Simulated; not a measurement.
# MgS2I3: what a guessed cell relaxes into

The task: take a trial cell of MgS2I3 to zero force and stress.

Computed with an electronic-structure code (DFT PBE, scalar-relativistic, plane waves, PAW, unless a step's input says otherwise).

## (1) The structure to begin with

The structure is tetragonal, space group P4/mmm (No. 123). Conventional cell: a = 4.100 Å, b = 4.100 Å, c = 13.707 Å, α = 90.00°, β = 90.00°, γ = 90.00°. Mg (site symmetry 4/mmm) is surrounded by 4 Mg at 4.10 Å and 8 I at 4.13 Å. S (site symmetry 4mm) has 8 I at 3.42 to 3.58 Å as nearest neighbours. Around I (site symmetry 4/mmm) lie 8 S at 3.58 Å and 6 I at 3.91 to 4.10 Å. Around I (site symmetry 4mm) lie 4 S at 3.42 Å and 5 I at 3.91 to 4.10 Å and 4 Mg at 4.13 Å.

Coordinates:

```cif
data_structure
_symmetry_space_group_name_H-M 'P 1'
_symmetry_Int_Tables_number 1
_cell_length_a 4.1003
_cell_length_b 4.1003
_cell_length_c 13.7065
_cell_angle_alpha 90.000
_cell_angle_beta 90.000
_cell_angle_gamma 90.000
_cell_volume 230.44
loop_
_atom_site_label
_atom_site_type_symbol
_atom_site_fract_x
_atom_site_fract_y
_atom_site_fract_z
_atom_site_occupancy
Mg1 Mg 0.50000 0.50000 0.50000 1
S1 S 0.50000 0.50000 0.84736 1
S2 S 0.50000 0.50000 0.15264 1
I1 I 0.00000 0.00000 0.00000 1
I2 I 0.00000 0.00000 0.71455 1
I3 I 0.00000 0.00000 0.28545 1
```

The cell is invented: species swapped into a database cell of MgSc3Ru2 (P4/mmm, No. 123), with I on the Sc sites and S on the Ru sites. Lengths come from tabulated atomic sizes and are only a guess.

## (2) A first look at the guess

File input.yaml:

```yaml
crystal:
  lattice:
    - [4.10030365, 0.0, 0.0]
    - [0.0, 4.10030365, 0.0]
    - [0.0, 0.0, 13.70652591]
  atoms:
    - { symbol: Mg, position: [0.5, 0.5, 0.5] }
    - { symbol: S, position: [0.5, 0.5, 0.84736025] }
    - { symbol: S, position: [0.5, 0.5, 0.15263975] }
    - { symbol: I, position: [0.0, 0.0, 0.0] }
    - { symbol: I, position: [0.0, 0.0, 0.71455228] }
    - { symbol: I, position: [0.0, 0.0, 0.28544772] }
basis:
  ecutwfc: 420
kpoints:
  mp_grid: { grid: [4, 4, 2] }
hamiltonian:
  xc: pbe
scf:
  occupations: { method: gaussian, width: 0.1 }
  lower_state_search: "off"
output:
  forces: true
  stress: true
  eigenvalues: true
```

On the command line:

```
$ dft run input.yaml --threads 1 --pin off --max-ram 2048MiB --backend cpu --events-out ev --progress --plain --runs-dir out
```

The log of the run, cut to the lines that bear on the results:

```text
Warning: RAYON_NUM_THREADS=1 ignored (pool sized by the plan → 1); use --threads N
[...]
Pseudopotentials: kind: paw
Pseudopotential: Mg, paw, valence charge 10, recommended cutoff 420 eV (normal), Mg.paw
Pseudopotential: S, paw, valence charge 6, recommended cutoff 420 eV (normal), S.paw
Pseudopotential: I, paw, valence charge 17, recommended cutoff 420 eV (normal), I.paw
Functional definition: PBE
[...]
Crystal: 6 atoms, lattice volume = 230.441 Å³
Basis set: ecut = 420 eV, 4509 PW (Γ), exchange–correlation on 60×60×192 points (8 copies of the dense FFT grid, shifted against one another)
Bands: 44, of which v1, the nominal top of the filled ones, is band 37 counted from 1 (36 counted from 0)
Symmetry: 16 space group operations
[...]
SCF converged after 8 iterations
Free energy (F): -26260.943393 eV
[...]
E sigma→0 (E₀):  -26260.910752 eV
Entropy (-TS):   -0.065282 eV (-10.880 meV/atom)
Fermi energy:    3.547681 eV
[...]
--- Forces (eV/Å), atoms counted from 1 ---
  atom   1  Mg     0.00000000    -0.00000000     0.00000000
  atom   2  S      0.00000000     0.00000000     0.07565136
  atom   3  S     -0.00000000     0.00000000    -0.07565136
  atom   4  I      0.00000000    -0.00000000     0.00000000
  atom   5  I      0.00000000     0.00000000    -0.17233043
  atom   6  I     -0.00000000     0.00000000     0.17233043
[...]
--- Stress (GPa, compression-positive) ---
       -4.661482      -0.000000       0.000000
       -0.000000      -4.661482       0.000000
        0.000000       0.000000      -5.631925
  P = ⅓ Tr σ = -4.9850 GPa (-49.850 kbar)
--- Band table (eV; the first three rows and the last of 12) ---
[...]
```

Wall time 5 s (1 thread of Intel Xeon Platinum 8488C (Sapphire Rapids), shared host); peak memory 0.54 GiB.

Read-out: pressure -5.0 GPa, largest force 0.17 eV/Å, gap on this mesh none (metal). A cheap, loose relaxation comes first.

(Part 1 of 4 ends here.)
